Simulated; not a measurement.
# MoS2Cl2: a spread of methods and bases

How do the results and run time of MoS2Cl2 respond when the settings are drawn wide?

Method: the settings change from run to run; program: unnamed code, Gaussian basis.

3 further runs of the same task are left out: 1 that didn't finish, 2 set aside as unsound or not needed. Runs told in other sessions of the task aren't counted.

## 1. The geometry

The structure was relaxed beforehand with B3LYP-D4/def2-SVP. Mo takes a core potential in def2 sets; no spin-orbit term is included.

5 atoms, charge 0, spin multiplicity 1.

Atoms are counted from 1 here; the program's logs count them from 0.

Bond lengths: Mo1–S2 2.105 Å, Mo1–S3 2.105 Å, Mo1–Cl4 2.262 Å, Mo1–Cl5 2.262 Å. Angles: S2–Mo1–S3 107.9°, S2–Mo1–Cl4 108.9°, S2–Mo1–Cl5 109.0°, S3–Mo1–Cl4 109.0°, S3–Mo1–Cl5 109.0°, Cl4–Mo1–Cl5 113.0°.

## 2. PBE0/def2-SVP

This run has charge -1, multiplicity 2, atoms shaken by 0.15 Å, high accuracy.

Contents of in.yaml:

```yaml
crystal:
  periodic: [false, false, false]
  atoms:
    - {symbol: Mo, position_ang: [0.088703, 0.062193, 0.131314]}
    - {symbol: S, position_ang: [-0.060061, 0.060405, 2.210388]}
    - {symbol: S, position_ang: [2.077934, -0.098355, -0.884772]}
    - {symbol: Cl, position_ang: [-1.180201, 1.863754, -0.599814]}
    - {symbol: Cl, position_ang: [-1.071544, -1.987425, -0.761515]}
basis:
  gaussian: {orbitals: def2-SVP}
total_charge: -1
magnetization: {spin_polarized: true, initial_magnetization: 1}
hamiltonian: {xc: {name: PBE0}}
accuracy: high
output: {forces: true}
```

Command:

```
dft run in.yaml --threads 4 --pin off --events-out ev --progress --plain --max-ram 3916MiB
```

Log:

```text
Functional definition: PBE0
  name "PBE0"
  cite "Adamo & Barone, J. Chem. Phys. 110, 6158 (1999) doi:10.1063/1.478522"
  cite "Perdew, Burke & Ernzerhof, Phys. Rev. Lett. 77, 3865 (1996) doi:10.1103/PhysRevLett.77.3865"
  parent pbe
  parameter a = 0.25
  parameter kappa = 0.804
  parameter beta = 0.06672455060314922
  exchange = (1 - a)*pbe_x(kappa = kappa, mu = beta*pi^2/3) + a*exact_x
  correlation = pbe_c(beta = beta)
2033 factors; integrals over basis functions are off by at most 1.2e-8 eV
mean field evaluation 1: about -48545.3160 eV, gradient 2.4e1 eV
mean field evaluation 2: about -48464.3320 eV, gradient 1.3e2 eV
mean field evaluation 4: about -48548.0008 eV, gradient 7.3e0 eV
mean field evaluation 8: about -48548.5393 eV, gradient 4.3e-1 eV
mean field evaluation 16: about -48548.5437 eV, gradient 9.1e-3 eV
mean field evaluation 32: about -48548.5437 eV, gradient 2.1e-5 eV
mean field -48548.54374358 eV, -1784.1260751919 hartree, gradient 7.5e-8 eV, S^2 0.775026; 6 other end points of the search recorded, 0 dependent functions left out
the calculation of the forces begins
reference -48548.54374747 eV, -1784.1260753347 hartree; 41, 40 occupied and 62, 63 virtual orbitals, 2033 factors
Total energy: -48548.54374747 eV, -1784.1260753347 hartree
Atom 0 at     0.088703     0.062193     0.131314 Å, force     1.093552    -1.756861    -2.795582 eV/Å
Atom 1 at    -0.060061     0.060405     2.210388 Å, force     0.185258    -0.024274     1.200150 eV/Å
Atom 2 at     2.077934    -0.098355    -0.884772 Å, force    -1.693436     0.393037     1.186342 eV/Å
Atom 3 at    -1.180201     1.863754    -0.599814 Å, force    -0.064234     0.005251    -0.170655 eV/Å
Atom 4 at    -1.071544    -1.987425    -0.761515 Å, force     0.478859     1.382846     0.579745 eV/Å
Dipole moment:    -0.072428     0.187450     0.172218 e Å
```

Wall time 5.5 s (4 threads of AMD EPYC 9B45, shared host); peak memory 0.8 GiB.

Largest force 3.478 eV/Å, ⟨S²⟩ 0.775.

## 3. SVWN5/def2-SVPD

Contents of in.yaml:

```yaml
crystal:
  periodic: [false, false, false]
  atoms:
    - {symbol: Mo, position_ang: [0.003421, -0.000046, 0.002388]}
    - {symbol: S, position_ang: [0.040549, -0.016157, 2.107449]}
    - {symbol: S, position_ang: [1.994751, 0.012919, -0.681224]}
    - {symbol: Cl, position_ang: [-1.026542, 1.887332, -0.699636]}
    - {symbol: Cl, position_ang: [-1.012180, -1.884058, -0.728977]}
basis:
  gaussian: {orbitals: def2-SVPD}
hamiltonian: {xc: {name: SVWN5}}
scf: {omitted_lower_state_checks: [starts]}
output: {forces: true}
```

Same command.

Log (excerpt; [...] marks lines left out):

```text
Functional definition: SVWN5
  name "SVWN5"
  cite "Dirac, Proc. Camb. Phil. Soc. 26, 376 (1930) doi:10.1017/S0305004100016108"
  cite "Slater, Phys. Rev. 81, 385 (1951) doi:10.1103/PhysRev.81.385"
  cite "Vosko, Wilk & Nusair, Can. J. Phys. 58, 1200 (1980) doi:10.1139/p80-159"
[...]
1398 factors; their error is unknown
[...]
mean field -48406.17141813 eV, -1778.8939887347 hartree, gradient 1.0e-5 eV, S^2 0.000000; 0 other end points of the search recorded, 0 dependent functions left out
[...]
reference -48406.17146906 eV, -1778.8939906066 hartree; 40, 40 occupied and 102, 102 virtual orbitals, 1398 factors
Total energy: -48406.17146906 eV, -1778.8939906066 hartree
Atom 0 at     0.003421    -0.000046     0.002388 Å, force    -0.371744     0.001028    -0.260222 eV/Å
Atom 1 at     0.040549    -0.016157     2.107449 Å, force     0.018810     0.001565    -0.215047 eV/Å
Atom 2 at     1.994751     0.012919    -0.681224 Å, force    -0.195529    -0.001544     0.090993 eV/Å
Atom 3 at    -1.026542     1.887332    -0.699636 Å, force     0.275884    -0.436277     0.188698 eV/Å
Atom 4 at    -1.012180    -1.884058    -0.728977 Å, force     0.272580     0.435227     0.195579 eV/Å
Dipole moment:    -0.003888    -0.000002    -0.002731 e Å
Checks for a lower state left out: starts
```

Run time: 0.5 s. Hardware: 4 threads of AMD EPYC 9B45, shared host.

Largest force 0.550 eV/Å, dipole 0.02 D.

## 4. SPW92/def2-TZVP

Options: charge -1, multiplicity 2, the search for lower states set to light.

in.yaml: that of step 3 with these lines changed.

```diff
@@ -9,5 +9,7 @@
 basis:
-  gaussian: {orbitals: def2-SVPD}
-hamiltonian: {xc: {name: SVWN5}}
-scf: {omitted_lower_state_checks: [starts]}
+  gaussian: {orbitals: def2-TZVP}
+total_charge: -1
+magnetization: {spin_polarized: true, initial_magnetization: 1}
+hamiltonian: {xc: {name: SPW92}}
+scf: {lower_state_search: light}
 output: {forces: true}
```

Same command.

Log (excerpt; [...] marks lines left out):

```text
Functional definition: SPW92
  name "SPW92"
  cite "Dirac, Proc. Camb. Phil. Soc. 26, 376 (1930) doi:10.1017/S0305004100016108"
  cite "Slater, Phys. Rev. 81, 385 (1951) doi:10.1103/PhysRev.81.385"
  cite "Perdew & Wang, Phys. Rev. B 45, 13244 (1992) doi:10.1103/PhysRevB.45.13244"
[...]
1342 factors; their error is unknown
[...]
mean field -48424.08672394 eV, -1779.5523640800 hartree, gradient 1.5e-5 eV, S^2 0.753598; 6 other end points of the search recorded, 0 dependent functions left out
[...]
reference -48424.08677581 eV, -1779.5523659862 hartree; 41, 40 occupied and 147, 148 virtual orbitals, 1342 factors
Total energy: -48424.08677581 eV, -1779.5523659862 hartree
Atom 0 at     0.003421    -0.000046     0.002388 Å, force     0.325855    -0.000220     0.228601 eV/Å
Atom 1 at     0.040549    -0.016157     2.107449 Å, force    -0.232944    -0.006875     0.756803 eV/Å
Atom 2 at     1.994751     0.012919    -0.681224 Å, force     0.632036     0.006058    -0.477359 eV/Å
Atom 3 at    -1.026542     1.887332    -0.699636 Å, force    -0.363584     0.293289    -0.251777 eV/Å
Atom 4 at    -1.012180    -1.884058    -0.728977 Å, force    -0.361364    -0.292251    -0.256268 eV/Å
Dipole moment:    -0.135176     0.000199    -0.094734 e Å
```

Run time: 2.4 s. Hardware: 4 threads of AMD EPYC 9B45, shared host; peak memory 0.59 GiB.

Largest force 0.792 eV/Å, ⟨S²⟩ 0.754.

## 5. All runs side by side

| level | charge | multiplicity | geometry | functions | energy (eV) | time |
| --- | --- | --- | --- | --- | --- | --- |
| PBE0/def2-SVP | -1 | 2 | shaken | 103 | -48548.544 | 5.5 s |
| SVWN5/def2-SVPD | 0 | 1 | relaxed | 142 | -48406.171 | 0.5 s |
| SPW92/def2-TZVP | -1 | 2 | relaxed | 188 | -48424.087 | 2.4 s |

## 6. What came out

```
quantity                   value
    runs                       3
quickest  SVWN5/def2-SVPD, 0.5 s
 slowest    PBE0/def2-SVP, 5.5 s
```

In words: The runs differ in state or geometry as well as level, so their energies can't be set against each other. PBE0/def2-SVP took 11 times as long as SVWN5/def2-SVPD. The jobs differ in tasks and options as well as level. At the B3LYP-D4/def2-SVP geometry and in the same state, the sound runs without point charges leave forces up to 0.55 eV/Å (SVWN5/def2-SVPD).
